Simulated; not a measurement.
# MoPd (R-3m): further runs

Aim: see how the results for MoPd move with the level of theory and the settings. Levels: PBE, PBEsol. Tasks: elastic constants, phonons.

Everything below comes from runs of the program. Logs are shortened: lines on timing, memory, paths and dates and some standing lists are left out, and cuts for length are marked.

**1. The crystal as given**

The structure is trigonal, space group R-3m (No. 166). The conventional cell has a = 2.775 Å, b = 2.775 Å, c = 13.934 Å, α = 90.00°, β = 90.00°, γ = 120.00°. Pd (site symmetry -3m) has 6 Pd at 2.78 Å and 6 Mo at 2.82 Å as nearest neighbours. Mo (site symmetry -3m) has 6 Mo at 2.78 Å and 6 Pd at 2.82 Å as nearest neighbours.

The cell comes from a database or a generator and needn't be the stable form of this composition.

**2. Elastic constants, PBE**

Input file input.yaml:

```yaml
crystal:
  lattice:
    - [1.3876679665, 0.801170474, 4.6447711807]
    - [-1.3876679665, 0.801170474, 4.6447711807]
    - [0.0, -1.602340948, 4.6447711807]
  atoms:
    - { symbol: Pd, position: [0.5, 0.5, 0.5] }
    - { symbol: Mo, position: [0.0, 0.0, 0.0] }
hamiltonian:
  xc: pbe
  pseudopotentials: { kind: paw }
kpoints:
  mp_grid: { grid: [8, 8, 8] }
scf:
  occupations: { method: fermi_dirac, width: 0.05 }
output:
  forces: true
  stress: true
elastic:
  mode: relaxed_ion
  stencil: two_point
```

Potentials or basis: built-in PAW.

The run is started by

```console
$ dft run input.yaml --threads 2 --pin off --max-ram 5632MiB --backend cpu --events-out ev --progress --plain --runs-dir out
```

The log of the run:

```text
Warning: RAYON_NUM_THREADS=2 ignored (pool sized by the plan → 2); use --threads N
Engine: dft, x86_64-unknown-linux-gnu
Pseudopotentials: kind: paw
Pseudopotential: Pd, paw, valence charge 18, recommended cutoff 420 eV (normal), Pd.paw
Pseudopotential: Mo, paw, valence charge 14, recommended cutoff 420 eV (normal), Mo.paw
Functional definition: PBE
  parameter kappa = 0.804
  parameter beta = 0.06672455060314922
  exchange = pbe_x(kappa = kappa, mu = beta*pi^2/3)
  correlation = pbe_c(beta = beta)
Crystal: 2 atoms, lattice volume = 30.983 Å³
Basis set: ecut = 420 eV, 627 PW (Γ), exchange–correlation on 72×72×72 points (8 copies of the dense FFT grid, shifted against one another)
Bands: 20, of which v1, the nominal top of the filled ones, is band 16 counted from 1 (15 counted from 0)
Symmetry: 12 space group operations
Space group: R-3m (ITA 166), of the structure as read, at distance tolerance 3.1e-5 Å
k-points: 65 of 512
Non-local potential: Pd, projectors of the file, l = 0: 2, l = 1: 2, l = 2: 2, l = 3: 1
Non-local potential: Mo, projectors of the file, l = 0: 3, l = 1: 2, l = 2: 2, l = 3: 1
PAW form: soft (Blöchl's): semilocal exchange-correlation on the pseudo side does not see the compensation charge
PAW one-centre angular grid: Pd, 590 points (default); XC on 64 Gauss nodes
PAW one-centre angular grid: Mo, 590 points (default); XC on 64 Gauss nodes
Initial density: superposition of atomic densities (neutral atoms: chi_scale 0, normalization atom), corrected by the library's trained network
Initial wavefunctions: pseudopotential atomic-orbital guess
Functional: x = pbe(κ = 0.804, μ = 0.2195149727645171), c = pbe(β = 0.06672455060314922)
SCF iter   1: F=—  HF=-11928.678465 eV  |F-HF|=—  |Δ(HF+E_count)|=         —  Δρ=3.87e-3  dr2=7.18e-3  ethr=1.77e-3  ⟨swp⟩=5.5  Hψ=5817  notcnv=0
preconditioner: auto → Kerker (q_TF=auto, 2.743 Å⁻¹)  [metal: Δε(μ)=0.003 eV  Ē_g=5.754 eV  σ=0.050 eV  W_gap=0.01  n_scr=10 (ndim 8)  ℏωp=26.7 eV  f_vac=0.000  D(μ)=3.18/eV (n_scr^D=36)]
SCF iter   2: F=—  HF=-11928.678776 eV  |F-HF|=—  |Δ(HF+E_count)|=   3.10e-4  Δρ=2.03e-3  dr2=1.91e-3  ethr=2.24e-5  ⟨swp⟩=1.5  Hψ=1967  notcnv=0
SCF iter   3: F=—  HF=-11928.678738 eV  |F-HF|=—  |Δ(HF+E_count)|=   3.82e-5  Δρ=3.28e-4  dr2=5.98e-5  ethr=5.98e-6  ⟨swp⟩=1.0  Hψ=1300  notcnv=0
SCF iter   4: F=—  HF=-11928.678732 eV  |F-HF|=—  |Δ(HF+E_count)|=   5.56e-6  Δρ=6.91e-5  dr2=1.43e-6  ethr=1.87e-7  ⟨swp⟩=1.6  Hψ=1360  notcnv=0
SCF iter   5: F=—  HF=-11928.678731 eV  |F-HF|=—  |Δ(HF+E_count)|=   1.11e-6  Δρ=1.88e-5  dr2=1.83e-7  ethr=4.47e-9  ⟨swp⟩=2.0  Hψ=1816  notcnv=0
SCF iter   6: F=—  HF=-11928.678731 eV  |F-HF|=—  |Δ(HF+E_count)|=   2.27e-8  Δρ=3.91e-6  dr2=5.25e-9  ethr=5.71e-10  ⟨swp⟩=2.2  Hψ=2016  notcnv=0
SCF iter   7: F=—  HF=-11928.678731 eV  |F-HF|=—  |Δ(HF+E_count)|=  4.55e-10  Δρ=8.01e-7  dr2=1.34e-10  ethr=1.64e-11  ⟨swp⟩=2.4  Hψ=1964  notcnv=0
SCF iter   8: F=—  HF=-11928.678731 eV  |F-HF|=—  |Δ(HF+E_count)|=  2.91e-11  Δρ=1.32e-7  dr2=2.65e-12  ethr=4.19e-13 (applied; sched 1.00e-12)  ⟨swp⟩=2.9  Hψ=2309  notcnv=0
SCF iter   9: F=—  HF=-11928.678731 eV  |F-HF|=—  |Δ(HF+E_count)|=    0.00e0  Δρ=2.21e-8  dr2=1.31e-13  ethr=8.27e-15 (applied; sched 1.00e-12)  ⟨swp⟩=2.6  Hψ=2160  notcnv=0
SCF iter  10: F=-11928.678731 eV  HF=-11928.678731 eV  |F-HF|=3.64e-12  |Δ(HF+E_count)|=  1.82e-12  Δρ=5.73e-9  dr2=7.60e-15  ethr=1.00e-12  ⟨swp⟩=3.8  Hψ=3828  notcnv=0
SCF 1 converged in 10 iterations: F = -11928.678731 eV  dr2 = 7.60e-15
Crystal: 2 atoms, lattice volume = 30.921 Å³
Basis set: ecut = 420 eV, 619 PW (Γ), exchange–correlation on 72×72×72 points (8 copies of the dense FFT grid, shifted against one another)
Symmetry: 4 space group operations
k-points: 150 of 512
Initial density: handed on by an earlier stage of this run
Initial wavefunctions: those handed on with the density
iter 1 solved again at ethr=1.19e-6 eV; its pass at ethr=3.10e-3 eV (dr2=3.79e-4 eV) is discarded
SCF iter   1: F=—  HF=-11928.679390 eV  |F-HF|=—  |Δ(HF+E_count)|=         —  Δρ=7.83e-4  dr2=3.90e-4  ethr=1.19e-6  ⟨swp⟩=2.4  Hψ=14588  notcnv=0
preconditioner: auto → Kerker (q_TF=auto, 2.744 Å⁻¹)  [metal: Δε(μ)=0.006 eV  Ē_g=5.741 eV  σ=0.050 eV  W_gap=0.03  n_scr=10 (ndim 8)  ℏωp=26.7 eV  f_vac=0.000  D(μ)=3.18/eV (n_scr^D=36)]
SCF iter   2: F=—  HF=-11928.679365 eV  |F-HF|=—  |Δ(HF+E_count)|=   2.51e-5  Δρ=3.81e-4  dr2=1.07e-4  ethr=1.19e-6  ⟨swp⟩=1.0  Hψ=3000  notcnv=0
SCF iter   3: F=—  HF=-11928.679354 eV  |F-HF|=—  |Δ(HF+E_count)|=   1.11e-5  Δρ=8.60e-5  dr2=6.41e-6  ethr=3.35e-7  ⟨swp⟩=1.0  Hψ=3000  notcnv=0
SCF iter   4: F=—  HF=-11928.679349 eV  |F-HF|=—  |Δ(HF+E_count)|=   5.25e-6  Δρ=2.74e-5  dr2=2.27e-7  ethr=2.00e-8  ⟨swp⟩=1.0  Hψ=3000  notcnv=0
SCF iter   5: F=—  HF=-11928.679348 eV  |F-HF|=—  |Δ(HF+E_count)|=   6.19e-7  Δρ=7.47e-6  dr2=1.31e-8  ethr=7.10e-10  ⟨swp⟩=2.0  Hψ=5097  notcnv=0
[... 45 lines left out ...]
SCF iter   6: F=—  HF=-11928.678701 eV  |F-HF|=—  |Δ(HF+E_count)|=  7.28e-12  Δρ=5.64e-8  dr2=5.62e-13  ethr=4.10e-14 (applied; sched 1.00e-12)  ⟨swp⟩=2.3  Hψ=5157  notcnv=0
SCF iter   7: F=-11928.678701 eV  HF=-11928.678701 eV  |F-HF|=0.00e0  |Δ(HF+E_count)|=    0.00e0  Δρ=9.78e-9  dr2=1.51e-14  ethr=1.00e-12  ⟨swp⟩=4.0  Hψ=9661  notcnv=0
SCF 6 converged in 7 iterations: F = -11928.678701 eV  dr2 = 1.51e-14
iter 1 solved again at ethr=5.08e-11 eV; its pass at ethr=3.10e-3 eV (dr2=1.62e-8 eV) is discarded
SCF iter   1: F=—  HF=-11928.678699 eV  |F-HF|=—  |Δ(HF+E_count)|=         —  Δρ=4.95e-5  dr2=1.63e-8  ethr=5.08e-11  ⟨swp⟩=2.2  Hψ=14687  notcnv=0
preconditioner: auto → Kerker (q_TF=auto, 2.743 Å⁻¹)  [metal: Δε(μ)=0.003 eV  Ē_g=5.733 eV  σ=0.050 eV  W_gap=0.02  n_scr=10 (ndim 8)  ℏωp=26.7 eV  f_vac=0.000  D(μ)=3.19/eV (n_scr^D=36)]
SCF iter   2: F=—  HF=-11928.678700 eV  |F-HF|=—  |Δ(HF+E_count)|=   6.73e-7  Δρ=2.52e-5  dr2=4.23e-9  ethr=5.08e-11  ⟨swp⟩=1.0  Hψ=3000  notcnv=0
SCF iter   3: F=—  HF=-11928.678700 eV  |F-HF|=—  |Δ(HF+E_count)|=   4.64e-7  Δρ=1.65e-7  dr2=5.96e-12  ethr=1.32e-11  ⟨swp⟩=1.0  Hψ=3000  notcnv=0
SCF iter   4: F=—  HF=-11928.678700 eV  |F-HF|=—  |Δ(HF+E_count)|=  3.64e-12  Δρ=6.84e-8  dr2=1.48e-12  ethr=1.86e-14 (applied; sched 1.00e-12)  ⟨swp⟩=2.3  Hψ=4454  notcnv=0
SCF iter   5: F=-11928.678700 eV  HF=-11928.678700 eV  |F-HF|=3.64e-12  |Δ(HF+E_count)|=  3.64e-12  Δρ=1.17e-8  dr2=2.71e-14  ethr=1.00e-12  ⟨swp⟩=3.0  Hψ=10569  notcnv=0
SCF 7 converged in 5 iterations: F = -11928.678700 eV  dr2 = 2.71e-14
SCF converged after 10 iterations
Free energy (F): -11928.678731 eV
Harris-Foulkes:  -11928.678731 eV  (|F-HF|=3.64e-12)
Internal energy: -11928.653537 eV  (E = F + TS)
E sigma→0 (E₀):  -11928.666134 eV
Entropy (-TS):   -0.025194 eV (-12.597 meV/atom)
Fermi energy:    20.204033 eV
--- Per-component energies (eV) ---
  E_band       = -206.244252
  E_kinetic    = 953.053449
  E_local      = -2680.615276  (includes V_loc(G=0)·N_el)
  E_nonlocal   = 358.902186
  E_hartree    = 1037.661767
  E_xc         = -352.101316
  E_vxc        = -440.573156  (∫ρ·V_xc dr)
  E_paw        = -6950.728281  (= ΣΔE_a)
  E_vpaw       = -472.335252  (= ΣTr[D̂ρ^β])
  E_aug_tail   = 0.000260  (compensation charges beyond the density's cutoff)
  E_ewald      = -4294.826326
  E_smearing   = -0.025194  (= −TS)
  E_closure    = 0.000000  (closes the sum)
  Σ components = -11928.678731   (vs F -11928.678731, Δ=0.00e0)
--- Forces (eV/Å), atoms counted from 1 ---
  atom   1  Pd    -0.00000000     0.00000000     0.00000000
  atom   2  Mo     0.00000000     0.00000000    -0.00000000
  max |Σ_I F_I| component: 4.21e-30 eV/Å
--- Stress (GPa, compression-positive) ---
       -1.853709       0.000000      -0.000000
        0.000000      -1.853709       0.000000
       -0.000000       0.000000       0.044128
  P = ⅓ Tr σ = -1.2211 GPa (-12.211 kbar)
--- Band table (eV; the first three rows and the last of 65) ---
  k-point 0: bands = ["-64.6249", "-40.8374", "-30.4786", "-30.1176", "-30.1176", "-15.0087", "-14.1948", "-14.1948", "12.8505", "14.7209", "16.9638", "16.9638", "17.6580", "17.8597", "17.8597", "20.1428", "20.1428", "20.7485", "22.7501", "22.7501"]
  k-point 1: bands = ["-64.6202", "-40.8110", "-30.4726", "-30.1597", "-30.1279", "-14.9846", "-14.3739", "-14.2355", "13.3835", "15.1149", "16.7471", "17.2641", "17.3828", "17.9023", "17.9277", "19.4899", "20.0671", "20.5590", "22.5307", "24.1141"]
  k-point 2: bands = ["-64.6089", "-40.7465", "-30.4581", "-30.2606", "-30.1529", "-14.9259", "-14.7931", "-14.3327", "14.6578", "15.7349", "16.5043", "16.6664", "17.7780", "17.8437", "18.1437", "18.8012", "19.9392", "21.8064", "22.0238", "25.8921"]
  k-point 64: bands = ["-64.6249", "-40.8387", "-30.4729", "-30.1176", "-30.1176", "-15.0282", "-14.1953", "-14.1953", "14.2863", "14.9080", "16.6472", "17.0778", "17.0778", "18.2548", "18.3092", "18.3092", "19.6683", "19.6683", "22.2533", "22.2533"]
--- Elastic constants: 3 strain directions × 2 members + reference (group order 12) ---
  dense FFT box of the reference and of every strained cell: 36×36×36
  strains applied: 11, 33, 23; error gains: componentwise 1.00 (the most a stress slope's error grows in a printed constant), spectral 1.41 (1 for all six strains in a standard setting)
  C = ∂σ_k/∂η_j (tension-positive GPa; Voigt order 11 22 33 23 13 12):
       247.657    294.428    113.516    -33.739      0.000      0.000
       294.428    247.657    113.516     33.739      0.000      0.000
       115.345    115.345    394.951      0.000      0.000      0.000
       -33.786     33.786     -0.000     78.965      0.000      0.000
        -0.000      0.000     -0.000     -0.000     78.965    -33.786
         0.000     -0.000      0.000      0.000    -33.739    -23.385
  reference stress σ⁰ (GPa):      1.854      1.854     -0.044     -0.000      0.000     -0.000
  C* (energy form; C + prestress term) asymmetry max|C*_kj − C*_jk| = 6.968e-2 GPa — a small one proves nothing (zero by symmetry where the batch's group is 432, −43m or m−3m); a large one is finite-difference/SCF noise where every solve meets its electron count
  moduli (Voigt/Reuss/Hill, GPa): K = 215.20/214.93/215.07   G = 51.37/-164.75/-56.69   E = -186.45   ν = 0.644
  mechanically stable: NO (min eigenvalue of sym C = -62.85 GPa)
  strain η (Voigt 11):  stress-route row diagonal C_11 = 247.66 GPa, energy-path curvature d²(F+E_count+ΔE)/dδ²/Ω₀ = 247.12 GPa
         δ    σ_11 (GPa)             F (eV)   n_scf  n_hpsi   n_pw
    -2.000e-3       1.3493      -11928.6793481       9   55078    619   relax 0 steps, max|allowed force component| 1.18e-30 eV/Å
     2.000e-3       2.3399      -11928.6779244       6   40535    627   relax 0 steps, max|allowed force component| 0.00e0 eV/Å
  strain η (Voigt 33):  stress-route row diagonal C_33 = 394.95 GPa, energy-path curvature d²(F+E_count+ΔE)/dδ²/Ω₀ = 394.56 GPa
         δ    σ_33 (GPa)             F (eV)   n_scf  n_hpsi   n_pw
    -2.000e-3      -0.8425      -11928.6785544       9   24227    615   relax 0 steps, max|allowed force component| 2.52e-29 eV/Å
     2.000e-3       0.7373      -11928.6786012       6   16951    627   relax 0 steps, max|allowed force component| 1.60e-28 eV/Å
  strain η (Voigt 23):  stress-route row diagonal C_44 = 78.97 GPa, energy-path curvature d²(F+E_count+ΔE)/dδ²/Ω₀ = 78.39 GPa
         δ    σ_23 (GPa)             F (eV)   n_scf  n_hpsi   n_pw
    -2.000e-3      -0.1582      -11928.6787009       7   47246    623   relax 0 steps, max|allowed force component| 3.94e-31 eV/Å
     2.000e-3       0.1577      -11928.6787004       5   37554    623   relax 0 steps, max|allowed force component| 0.00e0 eV/Å
```

It took 29 s on 2 threads of Intel Xeon at 2.50GHz (Skylake/Cascade Lake), shared host; peak memory 0.45 GiB.

What came out:

| Quantity | Value |
| --- | --- |
| Free energy | -11928.6787 eV |
| Pressure | -1.2 GPa |
| Band gap on the k mesh | none (metal or under the smearing width) |
| Voigt bulk modulus | 215 GPa |

Stress tensor (GPa, compression positive):
```
-1.85  0.00  0.00
 0.00 -1.85  0.00
 0.00  0.00  0.04
```

Levels at points of the mesh, in eV from the Fermi level:
| k point | band 12 | band 13 | band 14 | band 15 | band 16 | band 17 | band 18 | band 19 | band 20 |
| --- | --- | --- | --- | --- | --- | --- | --- | --- | --- |
| (0.00, 0.00, 0.00) | -3.24 | -2.55 | -2.34 | -2.34 | -0.06 | -0.06 | 0.54 | 2.55 | 2.55 |
| (0.00, 0.00, -0.50) | -3.25 | -2.99 | -2.39 | -1.06 | -0.61 | 0.96 | 3.62 | 4.26 | 5.80 |
| (0.00, -0.50, -0.50) | -2.91 | -2.59 | -0.62 | 0.38 | 0.84 | 2.11 | 2.52 | 3.32 | 4.28 |
| (-0.50, -0.50, -0.50) | -3.13 | -3.13 | -1.95 | -1.89 | -1.89 | -0.54 | -0.54 | 2.05 | 2.05 |

Elastic tensor in Voigt notation (GPa, in the Cartesian axes of the cell as first typed):
```
248 294 114 -34   0   0
294 248 114  34   0   0
115 115 395   0   0   0
-34  34   0  79   0   0
  0   0   0   0  79 -34
  0   0   0   0 -34 -23
```

Caveat: the elastic tensor has a negative eigenvalue, so either the cell is unstable as it stands or the mesh is too thin.

**3. Phonons, PBEsol**

Edit input.yaml of step 2 so:

```diff
@@ -9,3 +9,3 @@
 hamiltonian:
-  xc: pbe
+  xc: pbesol
   pseudopotentials: { kind: paw }
@@ -15,7 +15,3 @@
   occupations: { method: fermi_dirac, width: 0.05 }
-output:
-  forces: true
-  stress: true
-elastic:
-  mode: relaxed_ion
-  stencil: two_point
+phonons:
+  method: dfpt
```

Potentials or basis: built-in PAW.

The run is started by

```console
$ dft run input.yaml --threads 2 --pin off --max-ram 5632MiB --backend cpu --events-out ev --progress --plain --runs-dir out
```

The log of the run:

```text
Warning: RAYON_NUM_THREADS=2 ignored (pool sized by the plan → 2); use --threads N
[... 4 set-up lines as earlier in the session ...]
Functional definition: PBEsol
  exchange = pbesol_x
  correlation = pbesol_c
Crystal: 2 atoms, lattice volume = 30.983 Å³
[... 43 lines left out ...]
  E_aug_tail   = 0.000254  (compensation charges beyond the density's cutoff)
  E_ewald      = -4294.826326
  E_core_change = 0.511823  (= ΣΔE_core)
  E_smearing   = -0.025141  (= −TS)
  E_closure    = 0.000000  (closes the sum)
  Σ components = -11803.924336   (vs F -11803.924336, Δ=0.00e0)
--- Band table (eV; the first three rows and the last of 150) ---
  k-point 0: bands = ["-64.7121", "-40.9044", "-30.5859", "-30.2211", "-30.2211", "-15.0950", "-14.2825", "-14.2825", "12.6281", "14.5395", "16.8030", "16.8030", "17.5026", "17.7085", "17.7085", "19.9957", "19.9957", "20.5468", "22.6048", "22.6048"]
  k-point 1: bands = ["-64.7074", "-40.8778", "-30.5798", "-30.2635", "-30.2315", "-15.0707", "-14.4629", "-14.3235", "13.1616", "14.9358", "16.5841", "17.1044", "17.2266", "17.7523", "17.7731", "19.3237", "19.9032", "20.4125", "22.3835", "23.9496"]
  k-point 2: bands = ["-64.6960", "-40.8130", "-30.5653", "-30.3651", "-30.2566", "-15.0116", "-14.8850", "-14.4213", "14.4423", "15.5633", "16.3408", "16.4949", "17.6157", "17.6897", "17.9935", "18.6341", "19.7888", "21.6633", "21.8727", "25.7104"]
  k-point 149: bands = ["-64.7121", "-40.9057", "-30.5802", "-30.2211", "-30.2211", "-15.1149", "-14.2830", "-14.2830", "14.0658", "14.7133", "16.4729", "16.9184", "16.9184", "18.0849", "18.1631", "18.1631", "19.5152", "19.5152", "22.1021", "22.1021"]
--- Phonons (Γ-DFPT): 4 representative perturbations + reference, on 150 of 512 k-points (Σ response iterations 13) ---
  k mesh reduced under 2 symmetry operations, with k and −k counted as one. Each operation leaves every solved perturbation unchanged. A smaller set is not used because it would not reduce the number of displacements times k-points to solve
  ASR residual: 2.147e-4 → 0.000e0 eV/Å²; symmetrization residual: 5.953e-5 eV/Å²
  ASR residual per site (eV/Å²): 2.15e-4 2.07e-4
  Γ frequencies (cm⁻¹): 0.00 0.00 0.00 85.93 85.93 177.94
  non-analytic LO–TO correction: not included (Born effective charges unavailable; polar crystals: no LO–TO splitting at Γ)
```

Wall time 57 s (2 threads of Intel Xeon at 2.50GHz (Skylake/Cascade Lake), shared host); peak memory 0.63 GiB.

Results:

| Property | Result |
| --- | --- |
| Free energy | -11803.9243 eV |
| Band gap on the k mesh | none (metal or under the smearing width) |
| Highest phonon frequency at Γ | 178 cm⁻¹ |

Phonon frequencies in cm⁻¹ (negative: imaginary):
```
              q point      frequencies
(0.000, 0.000, 0.000)  0 0 0 86 86 178
```

Caveat: the PAW data sets come from PBE, with cores solved anew for the run's functional, which leaves a small shift of forces and pressure.
